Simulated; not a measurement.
# GaSnB: from a guess to a relaxed structure, part 3 of 3

The task: take a trial cell of GaSnB to zero force and stress.

DFT PBE, scalar-relativistic, plane waves, PAW.

## (4) Relaxing again on a mesh for the new cell

The input, input.yaml:

```yaml
crystal:
  lattice:
    - [3.8808237887, -2.8e-09, 0.0]
    - [-1.9404118919, 3.36089199, 0.0]
    - [0.0, 0.0, 4.7473515882]
  atoms:
    - { symbol: Ga, position: [0.6666666667, 0.3333333333, 0.0] }
    - { symbol: Sn, position: [0.3333333333, 0.6666666667, 0.5] }
    - { symbol: B, position: [0.0, 0.0, 0.5] }
basis:
  ecutwfc: 420
kpoints:
  mp_grid: { grid: [12, 12, 10] }
hamiltonian:
  xc: pbe
scf:
  occupations: { method: gaussian, width: 0.1 }
output:
  forces: true
  stress: true
  eigenvalues: true
relax:
  adjacent_minimum: "off"
  f_tol: 0.01
  max_steps: 80
  cell: { stress_tol: 0.05 }
```

Launch:

```bash
$ dft run input.yaml --threads 1 --pin off --max-ram 2560MiB --backend cpu --events-out ev --progress --plain --runs-dir out
```

What it wrote, cut to the lines that bear on the results:

```text
Warning: RAYON_NUM_THREADS=1 ignored (pool sized by the plan → 1); use --threads N
[...]
Pseudopotentials: kind: paw
Pseudopotential: Ga, paw, valence charge 13, recommended cutoff 420 eV (normal), Ga.paw
Pseudopotential: Sn, paw, valence charge 14, recommended cutoff 420 eV (normal), Sn.paw
Pseudopotential: B, paw, valence charge 3, recommended cutoff 420 eV (normal), B.paw
Functional definition: PBE
[...]
Crystal: 3 atoms, lattice volume = 61.920 Å³
[...]
  cell:  # Å, volume = 62.6430 Å³
    - [3.8761300209880845, -2.811104133461476e-9, 0.0]
    - [-1.9380650080595547, 3.3568270679527425, 0.0]
    - [0.0, 0.0, 4.814430896904953]
  atoms:
    - { symbol: Ga, position: [0.6666666666666667, 0.33333333333333337, 0.0] }
    - { symbol: Sn, position: [0.33333333333333326, 0.6666666666666666, 0.49999999999999994] }
    - { symbol: B, position: [4.727180541969213e-34, -5.985098109213867e-34, 0.49999999999999994] }
```

Wall time 67 s (1 thread of Arm Neoverse V1, shared host); peak memory 0.45 GiB.

The steps of the relaxation:

| step | energy from step 1 (eV/cell) | largest force component (eV/Å) | pressure (GPa) | volume (Å³) |
| --- | --- | --- | --- | --- |
| 1 | 0.0000 | 0.0000 | 0.19 | 61.92 |
| 2 | -0.0010 | 0.0000 | 0.07 | 62.32 |
| 3 | -0.0011 | 0.0000 | 0.01 | 62.64 |
| 4 | -0.0014 | 0.0000 | 0.01 | 62.64 |

Step 1 is the start. Step 4 repeats the geometry before it on a plane-wave basis chosen anew for that cell, so its energy need not be comparable with the rows above.

|  | before | after | change |
| --- | --- | --- | --- |
| a (Å) | 3.881 | 3.876 | -0.1 % |
| b (Å) | 3.881 | 3.876 | -0.1 % |
| c (Å) | 4.747 | 4.814 | +1.4 % |
| volume (Å³/atom) | 20.64 | 20.88 | +1.2 % |
| shortest distance (Å) | 2.241 | 2.238 | -0.1 % |
| space group (0.01 Å) | P-6m2 | P-6m2 | same |

Forces and stress were held to the start's 12 operations: a distortion of lower symmetry was not tested.

## (5) What came out

What follows sums up all 3 parts. Changes of volume or cell count from the first structure of part 1.

```
                              quantity                                                                       value
symmetry at the end (tolerance 0.05 Å)                                                 space group P-6m2 (No. 187)
                     conventional cell  a = 3.876 Å, b = 3.876 Å, c = 4.814 Å, α = 90.00°, β = 90.00°, γ = 120.00°
                                volume                                                               20.88 Å³/atom
     energy over the elements, grey Sn                                                               +0.69 eV/atom
                       gap on the mesh                                                                none (metal)
```

What this shows: The space group P-6m2 (No. 187) is kept, and the volume per atom grows by 13.1 % from the first guess. The formation energy is positive, so the separate elements lie lower. No finished test with a distortion of lower symmetry is shown, so the end may be a saddle point.
